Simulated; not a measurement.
# TlNi2S2: a trial structure relaxed, part 2 of 3

Aim: relax TlNi2S2 from this start, structure reported for this formula (I4/mmm, No. 139), and see where it ends.

DFT PBE, scalar-relativistic, plane waves, PAW. Earlier steps stand in the parts before.

## (3) Rough relaxation on the coarse mesh

The input, input.yaml:

```yaml
crystal:
  lattice:
    - [-1.896, 1.896, 6.385]
    - [1.896, -1.896, 6.385]
    - [1.896, 1.896, -6.385]
  atoms:
    - { symbol: Tl, position: [0.0, 0.0, 0.0] }
    - { symbol: Ni, position: [0.75, 0.25, 0.5] }
    - { symbol: Ni, position: [0.25, 0.75, 0.5] }
    - { symbol: S, position: [0.36, 0.36, 0.0] }
    - { symbol: S, position: [0.64, 0.64, 0.0] }
basis:
  ecutwfc: 420
kpoints:
  mp_grid: { grid: [6, 6, 6] }
hamiltonian:
  xc: pbe
scf:
  occupations: { method: gaussian, width: 0.1 }
  lower_state_search: "off"
output:
  forces: true
  stress: true
  eigenvalues: true
relax:
  adjacent_minimum: "off"
  f_tol: 0.04
  max_steps: 70
  cell: { stress_tol: 0.4 }
```

Command:

```console
$ dft run input.yaml --threads 1 --pin off --max-ram 2560MiB --backend cpu --events-out ev --progress --plain --runs-dir out
```

Output:

```text
Warning: RAYON_NUM_THREADS=1 ignored (pool sized by the plan → 1); use --threads N
basis.fft_grid_basis auto: the FFT boxes are laid along the combinations [[1, 0, 1], [0, 1, 1], [0, 0, 1]] of the cell's own vectors, 3.792, 3.792 and 6.925 Å long. The dense box has 27×27×48 points. Along the cell's own vectors, as sized, it would have 48×48×48, 3.16 times as many. Of the 16 symmetry operations that the crystal satisfies within crystal.symmetry.tolerance (time reversal apart; of a slab, those that keep its plane) the dense box along the cell's own vectors carries 16, and the one as laid loses 12 of those. basis.fft_grid_basis: typed keeps the cell's own vectors: state it where this run's energies or levels are differenced outside the engine with another run's, or held beside a run that keeps those vectors.
Engine: dft, aarch64-unknown-linux-gnu
Pseudopotentials: kind: paw
Pseudopotential: Tl, paw, valence charge 13, recommended cutoff 420 eV (normal), Tl.paw
Pseudopotential: Ni, paw, valence charge 18, recommended cutoff 420 eV (normal), Ni.paw
Pseudopotential: S, paw, valence charge 6, recommended cutoff 420 eV (normal), S.paw
Functional definition: PBE
  parameter kappa = 0.804
  parameter beta = 0.06672455060314922
  exchange = pbe_x(kappa = kappa, mu = beta*pi^2/3)
  correlation = pbe_c(beta = beta)
Crystal: 5 atoms, lattice volume = 91.812 Å³
Basis set: ecut = 420 eV, 1817 PW (Γ), FFT grids on a1+a3, a2+a3, a3, exchange–correlation on 54×54×96 points (8 copies of the dense FFT grid, shifted against one another)
Bands: 37, of which v1, the nominal top of the filled ones, is band 31 counted from 1 (30 counted from 0)
Symmetry: 16 space group operations
Space group: I4/mmm (ITA 139), of the structure as read, at distance tolerance 4.5e-5 Å
k-points: 30 of 216
Non-local potential: Tl, projectors of the file, l = 0: 2, l = 1: 2, l = 2: 2, l = 3: 1
Non-local potential: Ni, projectors of the file, l = 0: 3, l = 1: 2, l = 2: 3, l = 3: 1
Non-local potential: S, projectors of the file, l = 0: 2, l = 1: 2, l = 2: 2
PAW form: soft (Blöchl's): semilocal exchange-correlation on the pseudo side does not see the compensation charge
PAW one-centre angular grid: Tl, 590 points (default); XC on 64 Gauss nodes
PAW one-centre angular grid: Ni, 590 points (default); XC on 64 Gauss nodes
PAW one-centre angular grid: S, 110 points (default); XC on 64 Gauss nodes
Initial density: superposition of atomic densities (neutral atoms: chi_scale 0, normalization atom), corrected by the library's trained network
Initial wavefunctions: pseudopotential atomic-orbital guess
Functional: x = pbe(κ = 0.804, μ = 0.2195149727645171), c = pbe(β = 0.06672455060314922)
SCF iter   1: F=—  HF=-24929.013257 eV  |F-HF|=—  |Δ(HF+E_count)|=         —  Δρ=3.77e-3  dr2=9.00e-3  ethr=1.77e-3  ⟨swp⟩=5.6  Hψ=4241  notcnv=0
preconditioner: auto → Kerker (q_TF=auto, 2.549 Å⁻¹)  [metal: Δε(μ)=0.020 eV  Ē_g=8.868 eV  σ=0.100 eV  W_gap=0.11  n_scr=32 (ndim 8)  ℏωp=26.0 eV  f_vac=0.000  D(μ)=5.20/eV (n_scr^D=50)]
SCF iter   2: F=—  HF=-24929.013246 eV  |F-HF|=—  |Δ(HF+E_count)|=   1.06e-5  Δρ=1.37e-3  dr2=1.52e-3  ethr=1.48e-5  ⟨swp⟩=2.1  Hψ=1915  notcnv=0
SCF iter   3: F=—  HF=-24929.013271 eV  |F-HF|=—  |Δ(HF+E_count)|=   2.54e-5  Δρ=6.83e-4  dr2=3.96e-4  ethr=2.50e-6  ⟨swp⟩=2.5  Hψ=1654  notcnv=0
SCF iter   4: F=—  HF=-24929.013248 eV  |F-HF|=—  |Δ(HF+E_count)|=   2.35e-5  Δρ=1.42e-4  dr2=4.47e-5  ethr=6.50e-7  ⟨swp⟩=2.4  Hψ=1574  notcnv=0
SCF iter   5: F=—  HF=-24929.013210 eV  |F-HF|=—  |Δ(HF+E_count)|=   3.75e-5  Δρ=1.11e-4  dr2=1.64e-5  ethr=7.33e-8  ⟨swp⟩=2.2  Hψ=1480  notcnv=0
SCF iter   6: F=—  HF=-24929.013208 eV  |F-HF|=—  |Δ(HF+E_count)|=   1.88e-6  Δρ=1.74e-5  dr2=6.34e-7  ethr=2.68e-8  ⟨swp⟩=2.3  Hψ=1378  notcnv=0
SCF iter   7: F=-24929.013208 eV  HF=-24929.013208 eV  |F-HF|=5.14e-8  |Δ(HF+E_count)|=   6.65e-8  Δρ=1.04e-5  dr2=7.91e-8  ethr=1.64e-10  ⟨swp⟩=7.6  Hψ=4841  notcnv=0
SCF 1 converged in 7 iterations: F = -24929.013208 eV  dr2 = 7.91e-8
relax step   1: F+E_penalty+E_count = -24929.01320827 eV  Δ(F+E_penalty+E_count) = +0.000e0 eV  max|allowed force component| = 1.798e0 eV/Å  Δτ_max = 0.0000 Å  P = -4.670 GPa  Ω = 91.812 Å³  (7 SCF iters, dr2 threshold 1.00e-7 eV, accepted)
Crystal: 5 atoms, lattice volume = 94.511 Å³
Basis set: ecut = 420 eV, 1833 PW (Γ), FFT grids on a1+a3, a2+a3, a3, exchange–correlation on 54×54×96 points (8 copies of the dense FFT grid, shifted against one another)
Initial density: handed on by an earlier stage of this run
Initial wavefunctions: those handed on with the density
iter 1 solved again at ethr=3.30e-4 eV; its pass at ethr=3.10e-3 eV (dr2=2.02e-1 eV) is discarded
SCF iter   1: F=—  HF=-24929.321074 eV  |F-HF|=—  |Δ(HF+E_count)|=         —  Δρ=1.36e-2  dr2=1.99e-1  ethr=3.30e-4  ⟨swp⟩=1.0  Hψ=5245  notcnv=0
preconditioner: auto → Kerker (q_TF=auto, 2.536 Å⁻¹)  [metal: Δε(μ)=0.004 eV  Ē_g=8.942 eV  σ=0.100 eV  W_gap=0.02  n_scr=32 (ndim 8)  ℏωp=25.6 eV  f_vac=0.000  D(μ)=5.27/eV (n_scr^D=50)]
SCF iter   2: F=—  HF=-24929.304386 eV  |F-HF|=—  |Δ(HF+E_count)|=   1.67e-2  Δρ=5.19e-3  dr2=4.45e-2  ethr=3.27e-4  ⟨swp⟩=1.8  Hψ=1181  notcnv=0
SCF iter   3: F=—  HF=-24929.298564 eV  |F-HF|=—  |Δ(HF+E_count)|=   5.82e-3  Δρ=1.76e-3  dr2=6.75e-3  ethr=7.29e-5  ⟨swp⟩=1.5  Hψ=1167  notcnv=0
SCF iter   4: F=—  HF=-24929.297960 eV  |F-HF|=—  |Δ(HF+E_count)|=   6.04e-4  Δρ=5.71e-4  dr2=9.54e-4  ethr=1.11e-5  ⟨swp⟩=1.7  Hψ=1163  notcnv=0
SCF iter   5: F=—  HF=-24929.297758 eV  |F-HF|=—  |Δ(HF+E_count)|=   2.02e-4  Δρ=2.31e-4  dr2=1.08e-4  ethr=1.56e-6  ⟨swp⟩=2.0  Hψ=1688  notcnv=0
SCF iter   6: F=—  HF=-24929.297588 eV  |F-HF|=—  |Δ(HF+E_count)|=   1.70e-4  Δρ=8.55e-5  dr2=1.61e-5  ethr=1.77e-7  ⟨swp⟩=2.1  Hψ=1719  notcnv=0
SCF iter   7: F=—  HF=-24929.297586 eV  |F-HF|=—  |Δ(HF+E_count)|=   2.14e-6  Δρ=2.88e-5  dr2=6.63e-7  ethr=2.64e-8  ⟨swp⟩=2.0  Hψ=1545  notcnv=0
SCF iter   8: F=-24929.297586 eV  HF=-24929.297586 eV  |F-HF|=4.97e-9  |Δ(HF+E_count)|=   1.05e-7  Δρ=8.01e-6  dr2=8.87e-8  ethr=8.20e-10  ⟨swp⟩=5.6  Hψ=4730  notcnv=0
SCF 2 converged in 8 iterations: F = -24929.297586 eV  dr2 = 8.87e-8
relax step   2: F+E_penalty+E_count = -24929.29758604 eV  Δ(F+E_penalty+E_count) = -2.844e-1 eV  max|allowed force component| = 9.357e-1 eV/Å  Δτ_max = 0.1310 Å  P = -3.452 GPa  Ω = 94.511 Å³  energy of the carried Pulay correction = -5.815e-4 eV  (8 SCF iters, dr2 threshold 5.00e-7 eV, accepted)
Crystal: 5 atoms, lattice volume = 92.764 Å³
Basis set: ecut = 420 eV, 1825 PW (Γ), FFT grids on a1+a3, a2+a3, a3, exchange–correlation on 54×54×96 points (8 copies of the dense FFT grid, shifted against one another)
iter 1 solved again at ethr=8.80e-5 eV; its pass at ethr=3.10e-3 eV (dr2=5.37e-2 eV) is discarded
SCF iter   1: F=—  HF=-24929.391016 eV  |F-HF|=—  |Δ(HF+E_count)|=         —  Δρ=9.46e-3  dr2=5.62e-2  ethr=8.80e-5  ⟨swp⟩=1.3  Hψ=5620  notcnv=0
preconditioner: auto → Kerker (q_TF=auto, 2.544 Å⁻¹)  [metal: Δε(μ)=0.060 eV  Ē_g=9.190 eV  σ=0.100 eV  W_gap=0.32  n_scr=24 (ndim 8)  ℏωp=25.9 eV  f_vac=0.000  D(μ)=3.99/eV (n_scr^D=32)]
SCF iter   2: F=—  HF=-24929.385328 eV  |F-HF|=—  |Δ(HF+E_count)|=   5.69e-3  Δρ=3.58e-3  dr2=8.94e-3  ethr=8.80e-5  ⟨swp⟩=1.6  Hψ=1147  notcnv=0
SCF iter   3: F=—  HF=-24929.383858 eV  |F-HF|=—  |Δ(HF+E_count)|=   1.47e-3  Δρ=1.32e-3  dr2=1.81e-3  ethr=1.46e-5  ⟨swp⟩=2.5  Hψ=1831  notcnv=0
SCF iter   4: F=—  HF=-24929.383705 eV  |F-HF|=—  |Δ(HF+E_count)|=   1.54e-4  Δρ=3.40e-4  dr2=2.59e-4  ethr=2.97e-6  ⟨swp⟩=1.9  Hψ=1259  notcnv=0
SCF iter   5: F=—  HF=-24929.383692 eV  |F-HF|=—  |Δ(HF+E_count)|=   1.23e-5  Δρ=1.02e-4  dr2=2.73e-5  ethr=4.24e-7  ⟨swp⟩=1.7  Hψ=1208  notcnv=0
SCF iter   6: F=—  HF=-24929.383693 eV  |F-HF|=—  |Δ(HF+E_count)|=   6.51e-7  Δρ=6.48e-5  dr2=9.26e-6  ethr=4.47e-8  ⟨swp⟩=2.1  Hψ=1545  notcnv=0
SCF iter   7: F=—  HF=-24929.383693 eV  |F-HF|=—  |Δ(HF+E_count)|=   5.02e-7  Δρ=1.84e-5  dr2=5.71e-7  ethr=1.52e-8  ⟨swp⟩=2.5  Hψ=1575  notcnv=0
SCF iter   8: F=-24929.383692 eV  HF=-24929.383693 eV  |F-HF|=3.76e-8  |Δ(HF+E_count)|=   1.94e-8  Δρ=7.17e-6  dr2=9.36e-8  ethr=8.20e-10  ⟨swp⟩=5.8  Hψ=4718  notcnv=0
SCF 3 converged in 8 iterations: F = -24929.383692 eV  dr2 = 9.36e-8
relax step   3: F+E_penalty+E_count = -24929.38369249 eV  Δ(F+E_penalty+E_count) = -8.611e-2 eV  max|allowed force component| = 2.992e-1 eV/Å  Δτ_max = 0.1066 Å  P = +1.501 GPa  Ω = 92.764 Å³  energy of the carried Pulay correction = -2.071e-4 eV  (8 SCF iters, dr2 threshold 5.00e-7 eV, accepted)
Crystal: 5 atoms, lattice volume = 93.419 Å³
iter 1 solved again at ethr=1.07e-5 eV; its pass at ethr=3.10e-3 eV (dr2=6.52e-3 eV) is discarded
SCF iter   1: F=—  HF=-24929.395428 eV  |F-HF|=—  |Δ(HF+E_count)|=         —  Δρ=2.82e-3  dr2=6.31e-3  ethr=1.07e-5  ⟨swp⟩=2.0  Hψ=5215  notcnv=0
preconditioner: auto → Kerker (q_TF=auto, 2.541 Å⁻¹)  [metal: Δε(μ)=0.025 eV  Ē_g=9.126 eV  σ=0.100 eV  W_gap=0.14  n_scr=32 (ndim 8)  ℏωp=25.8 eV  f_vac=0.000  D(μ)=3.96/eV (n_scr^D=32)]
SCF iter   2: F=—  HF=-24929.394896 eV  |F-HF|=—  |Δ(HF+E_count)|=   5.32e-4  Δρ=9.06e-4  dr2=1.01e-3  ethr=1.03e-5  ⟨swp⟩=1.0  Hψ=1110  notcnv=0
SCF iter   3: F=—  HF=-24929.394749 eV  |F-HF|=—  |Δ(HF+E_count)|=   1.47e-4  Δρ=4.47e-4  dr2=2.97e-4  ethr=1.66e-6  ⟨swp⟩=1.9  Hψ=1346  notcnv=0
SCF iter   4: F=—  HF=-24929.394765 eV  |F-HF|=—  |Δ(HF+E_count)|=   1.61e-5  Δρ=1.41e-4  dr2=4.88e-5  ethr=4.86e-7  ⟨swp⟩=1.8  Hψ=1152  notcnv=0
SCF iter   5: F=—  HF=-24929.394755 eV  |F-HF|=—  |Δ(HF+E_count)|=   1.04e-5  Δρ=5.28e-5  dr2=4.21e-6  ethr=8.00e-8  ⟨swp⟩=2.0  Hψ=1491  notcnv=0
SCF iter   6: F=—  HF=-24929.394755 eV  |F-HF|=—  |Δ(HF+E_count)|=   4.14e-7  Δρ=1.65e-5  dr2=6.87e-7  ethr=6.91e-9  ⟨swp⟩=2.4  Hψ=1748  notcnv=0
SCF iter   7: F=-24929.394755 eV  HF=-24929.394755 eV  |F-HF|=8.36e-9  |Δ(HF+E_count)|=   3.40e-8  Δρ=5.26e-6  dr2=3.14e-8  ethr=8.20e-10  ⟨swp⟩=5.5  Hψ=4631  notcnv=0
SCF 4 converged in 7 iterations: F = -24929.394755 eV  dr2 = 3.14e-8
relax step   4: F+E_penalty+E_count = -24929.39475512 eV  Δ(F+E_penalty+E_count) = -1.106e-2 eV  max|allowed force component| = 5.204e-2 eV/Å  Δτ_max = 0.0255 Å  P = -0.116 GPa  Ω = 93.419 Å³  energy of the carried Pulay correction = -3.483e-4 eV  (7 SCF iters, dr2 threshold 5.00e-7 eV, accepted)
Crystal: 5 atoms, lattice volume = 93.407 Å³
iter 1 solved again at ethr=6.28e-8 eV; its pass at ethr=3.10e-3 eV (dr2=3.83e-5 eV) is discarded
SCF iter   1: F=—  HF=-24929.395198 eV  |F-HF|=—  |Δ(HF+E_count)|=         —  Δρ=3.59e-4  dr2=3.81e-5  ethr=6.28e-8  ⟨swp⟩=3.0  Hψ=5659  notcnv=0
preconditioner: auto → Kerker (q_TF=auto, 2.541 Å⁻¹)  [metal: Δε(μ)=0.025 eV  Ē_g=9.126 eV  σ=0.100 eV  W_gap=0.14  n_scr=32 (ndim 8)  ℏωp=25.8 eV  f_vac=0.000  D(μ)=3.95/eV (n_scr^D=32)]
SCF iter   2: F=—  HF=-24929.395238 eV  |F-HF|=—  |Δ(HF+E_count)|=   3.98e-5  Δρ=1.73e-4  dr2=1.32e-5  ethr=6.25e-8  ⟨swp⟩=1.0  Hψ=1110  notcnv=0
SCF iter   3: F=—  HF=-24929.395235 eV  |F-HF|=—  |Δ(HF+E_count)|=   2.83e-6  Δρ=3.10e-5  dr2=2.79e-6  ethr=2.16e-8  ⟨swp⟩=1.4  Hψ=1370  notcnv=0
SCF iter   4: F=—  HF=-24929.395235 eV  |F-HF|=—  |Δ(HF+E_count)|=   2.99e-7  Δρ=1.55e-5  dr2=6.89e-7  ethr=4.58e-9  ⟨swp⟩=1.3  Hψ=1151  notcnv=0
iter 5 did not close the SCF: its close was put off for the readings that it lacked (scf_convergence_deferred on its scf_iter line)
SCF iter   5: F=-24929.395234 eV  HF=-24929.395234 eV  |F-HF|=9.90e-8  |Δ(HF+E_count)|=   1.50e-7  Δρ=7.39e-6  dr2=1.21e-7  ethr=1.13e-9  ⟨swp⟩=2.0  Hψ=1496  notcnv=0
SCF iter   6: F=-24929.395234 eV  HF=-24929.395234 eV  |F-HF|=1.09e-9  |Δ(HF+E_count)|=   1.64e-8  Δρ=2.29e-6  dr2=4.82e-9  ethr=1.98e-10  ⟨swp⟩=2.9  Hψ=3923  notcnv=0
SCF 5 converged in 6 iterations: F = -24929.395234 eV  dr2 = 4.82e-9
relax step   5: F+E_penalty+E_count = -24929.39523435 eV  Δ(F+E_penalty+E_count) = -4.792e-4 eV  max|allowed force component| = 1.410e-2 eV/Å  Δτ_max = 0.0033 Å  P = -0.017 GPa  Ω = 93.407 Å³  energy of the carried Pulay correction = -3.457e-4 eV  (6 SCF iters, dr2 threshold 1.69e-7 eV, accepted)
Initial wavefunctions: pseudopotential atomic-orbital guess (no wavefunctions were taken with the density)
iter 1 solved again at ethr=3.45e-7 eV; its pass at ethr=3.10e-3 eV (dr2=2.10e-4 eV) is discarded
SCF iter   1: F=—  HF=-24929.394354 eV  |F-HF|=—  |Δ(HF+E_count)|=         —  Δρ=3.33e-4  dr2=2.46e-6  ethr=3.45e-7  ⟨swp⟩=3.0  Hψ=6999  notcnv=0
preconditioner: auto → Kerker (q_TF=auto, 2.541 Å⁻¹)  [metal: Δε(μ)=0.026 eV  Ē_g=9.126 eV  σ=0.100 eV  W_gap=0.14  n_scr=32 (ndim 8)  ℏωp=25.8 eV  f_vac=0.000  D(μ)=3.96/eV (n_scr^D=32)]
SCF iter   2: F=—  HF=-24929.395271 eV  |F-HF|=—  |Δ(HF+E_count)|=   9.16e-4  Δρ=1.69e-4  dr2=6.21e-7  ethr=4.03e-9  ⟨swp⟩=2.0  Hψ=1905  notcnv=0
SCF iter   3: F=—  HF=-24929.395562 eV  |F-HF|=—  |Δ(HF+E_count)|=   2.91e-4  Δρ=5.29e-6  dr2=5.07e-9  ethr=1.02e-9  ⟨swp⟩=2.0  Hψ=1616  notcnv=0
iter 4 did not close the SCF: its close was put off for the readings that it lacked (scf_convergence_deferred on its scf_iter line)
SCF iter   4: F=-24929.395562 eV  HF=-24929.395562 eV  |F-HF|=1.40e-9  |Δ(HF+E_count)|=   2.00e-7  Δρ=2.01e-6  dr2=2.44e-9  ethr=8.32e-12  ⟨swp⟩=2.1  Hψ=2014  notcnv=0
iter 5 did not close the SCF: its close was put off for the readings that it lacked (scf_convergence_deferred on its scf_iter line)
SCF iter   5: F=-24929.395562 eV  HF=-24929.395562 eV  |F-HF|=1.42e-10  |Δ(HF+E_count)|=  3.35e-10  Δρ=5.40e-7  dr2=2.52e-10  ethr=3.99e-12  ⟨swp⟩=2.0  Hψ=1304  notcnv=0
SCF iter   6: F=-24929.395562 eV  HF=-24929.395562 eV  |F-HF|=3.64e-12  |Δ(HF+E_count)|=  2.51e-10  Δρ=1.43e-7  dr2=2.89e-11  ethr=1.00e-12  ⟨swp⟩=2.0  Hψ=3226  notcnv=0
SCF 6 converged in 6 iterations: F = -24929.395562 eV  dr2 = 2.89e-11
relax step   6: F+E_penalty+E_count = -24929.39556197 eV  Δ(F+E_penalty+E_count) = -3.276e-4 eV  max|allowed force component| = 1.416e-2 eV/Å  Δτ_max = 0.0000 Å  P = -0.017 GPa  Ω = 93.407 Å³  stress off target by 1.41e-1 GPa  SCF on the basis re-selected at this cell (its energy is not comparable with the rows above)  (6 SCF iters)
basis re-selected at this cell: Δ(F+E_penalty+E_count) = -3.276e-4 eV, ΔP = -0.000 GPa vs the last step (what re-selecting the basis moved, of the pressure what is left beyond the Pulay correction that the steps carried, after the strain that the cell walked since its last selection, with what the two solves' SCF thresholds leave and, on support functions, any second-order correction that the steps lacked; it is no measure of the basis error at this ecutwfc). This SCF's stress stands 1.41e-1 GPa from its target on what of the cell is left free (relax.cell.stress_tol is 4.00e-1 GPa) and its largest allowed force component is 1.42e-2 eV/Å (relax.f_tol is 4.00e-2 eV/Å): within both
SCF converged after 6 iterations
Free energy (F): -24929.395562 eV
Harris-Foulkes:  -24929.395562 eV  (|F-HF|=3.64e-12)
Internal energy: -24929.375770 eV  (E = F + TS)
E sigma→0 (E₀):  -24929.385666 eV
Entropy (-TS):   -0.019792 eV (-3.958 meV/atom)
Fermi energy:    10.327912 eV
--- Per-component energies (eV) ---
  E_band       = -814.946076
  E_kinetic    = 1112.944690
  E_local      = -12544.323305  (includes V_loc(G=0)·N_el)
  E_nonlocal   = 1656.382147
  E_hartree    = 5420.213886
  E_xc         = -594.090003
  E_vxc        = -534.941152  (∫ρ·V_xc dr)
  E_paw        = -14630.814463  (= ΣΔE_a)
  E_vpaw       = -1345.437755  (= ΣTr[D̂ρ^β])
  E_aug_tail   = 0.001102  (compensation charges beyond the density's cutoff)
  E_ewald      = -5349.689824
  E_smearing   = -0.019792  (= −TS)
  E_closure    = -0.000000  (closes the sum)
  Σ components = -24929.395562   (vs F -24929.395562, Δ=0.00e0)
--- Forces (eV/Å), atoms counted from 1 ---
  atom   1  Tl     0.00000000    -0.00000000     0.00000000
  atom   2  Ni     0.00000000    -0.00000000     0.00000000
  atom   3  Ni    -0.00000000    -0.00000000     0.00000000
  atom   4  S      0.00000000    -0.00000000    -0.01416404
  atom   5  S     -0.00000000    -0.00000000     0.01416404
  max |Σ_I F_I| component: 5.20e-17 eV/Å
--- Stress (GPa, compression-positive) ---
        0.045373       0.000000       0.000000
        0.000000       0.045373       0.000000
        0.000000       0.000000      -0.140731
  P = ⅓ Tr σ = -0.0167 GPa (-0.167 kbar)
--- Band table (eV; the first three rows and the last of 30) ---
  k-point 0: bands = ["-92.9678", "-92.9594", "-53.4195", "-53.4195", "-53.3716", "-53.3705", "-53.3705", "-53.3614", "-4.5279", "-3.3102", "-1.3108", "-1.1999", "-1.0913", "-1.0913", "-1.0434", "2.7763", "5.0178", "5.5237", "5.5237", "5.9935", "5.9935", "6.1318", "7.1404", "8.6266", "8.9685", "9.0184", "9.3251", "9.3251", "9.6882", "10.8788", "10.9725", "10.9725", "12.2464", "14.5460", "15.2236", "15.3758", "15.6360"]
  k-point 1: bands = ["-92.9668", "-92.9604", "-53.4210", "-53.4061", "-53.3843", "-53.3703", "-53.3694", "-53.3627", "-4.2365", "-3.2928", "-1.2307", "-1.1613", "-1.1162", "-1.0840", "-1.0729", "3.2499", "4.5962", "5.0849", "5.3416", "5.5625", "6.0386", "6.6707", "7.3918", "8.5418", "8.7296", "8.7398", "8.7796", "8.8821", "9.8574", "10.2575", "10.7320", "11.0666", "13.2579", "13.8483", "14.2914", "15.8093", "16.2088"]
  k-point 2: bands = ["-92.9647", "-92.9625", "-53.4239", "-53.4117", "-53.3793", "-53.3677", "-53.3671", "-53.3651", "-3.6080", "-3.2298", "-1.1681", "-1.1608", "-1.1206", "-1.0884", "-1.0562", "3.6310", "4.2764", "4.9686", "5.4826", "5.5502", "6.3235", "6.3509", "7.8892", "7.9872", "8.1476", "8.3321", "8.5384", "8.7372", "9.2141", "9.7551", "9.8623", "10.0002", "12.9519", "13.0414", "13.7630", "15.7353", "16.4755"]
  k-point 29: bands = ["-92.9678", "-92.9594", "-53.4195", "-53.4195", "-53.3716", "-53.3705", "-53.3705", "-53.3614", "-4.4337", "-3.4574", "-1.3111", "-1.1973", "-1.0914", "-1.0914", "-1.0433", "2.9319", "4.6836", "5.6008", "5.6008", "5.9013", "5.9013", "6.6922", "7.1399", "8.6285", "9.0185", "9.0735", "9.2645", "9.2645", "9.6882", "10.7335", "11.2129", "11.2129", "11.4899", "14.2596", "14.4417", "14.8988", "14.8988"]
--- Relaxed structure (5 steps of the walk, 5 accepted, 1 SCFs on fresh bases) ---
  F+E_penalty+E_count = -24929.39556197 eV   max|allowed force component| = 1.416e-2 eV/Å   (the final SCF, on the basis selected at the relaxed cell)
  cell:  # Å, volume = 93.4070 Å³
    - [-1.8929969531891273, 1.8929969531891273, 6.51658136354414]
    - [1.8929969531891273, -1.8929969531891273, 6.51658136354414]
    - [1.8929969531891273, 1.8929969531891273, -6.51658136354414]
  atoms:
    - { symbol: Tl, position: [1.1410867030701004e-18, 1.141086703070101e-18, 4.628174213667903e-34] }
    - { symbol: Ni, position: [0.75, 0.25, 0.5] }
    - { symbol: Ni, position: [0.25, 0.75, 0.5] }
    - { symbol: S, position: [0.34312964514124966, 0.34312964514124966, -5.10489257132687e-35] }
    - { symbol: S, position: [0.6568703548587506, 0.6568703548587506, -5.669168717838929e-35] }
```

Run time: 45 s. Hardware: 1 thread of Arm Neoverse V1, shared host; peak memory 0.41 GiB.

Relaxation path:

| step | E - E(step 1) (eV/cell) | largest force component (eV/Å) | pressure (GPa) | volume (Å³) |
| --- | --- | --- | --- | --- |
| 1 | 0.0000 | 1.7976 | -4.67 | 91.81 |
| 2 | -0.2844 | 0.9357 | -3.45 | 94.51 |
| 3 | -0.3705 | 0.2992 | 1.50 | 92.76 |
| 4 | -0.3815 | 0.0520 | -0.12 | 93.42 |
| 5 | -0.3820 | 0.0141 | -0.02 | 93.41 |
| 6 | -0.3824 | 0.0142 | -0.02 | 93.41 |

Step 1 is the start. Step 6 repeats the geometry before it on a plane-wave basis chosen anew for that cell, so its energy need not be comparable with the rows above.

Lengths and angles in the start's conventional setting:

|  | before | after | change |
| --- | --- | --- | --- |
| a (Å) | 3.792 | 3.786 | -0.2 % |
| b (Å) | 3.792 | 3.786 | -0.2 % |
| c (Å) | 12.770 | 13.033 | +2.1 % |
| volume (Å³/atom) | 18.36 | 18.68 | +1.7 % |
| shortest distance (Å) | 2.360 | 2.249 | -4.7 % |
| space group (0.01 Å) | I4/mmm | I4/mmm | same |

Forces and stress were held to the start's 16 operations: a distortion of lower symmetry was not tested.

(Continued in part 3 of 3.)
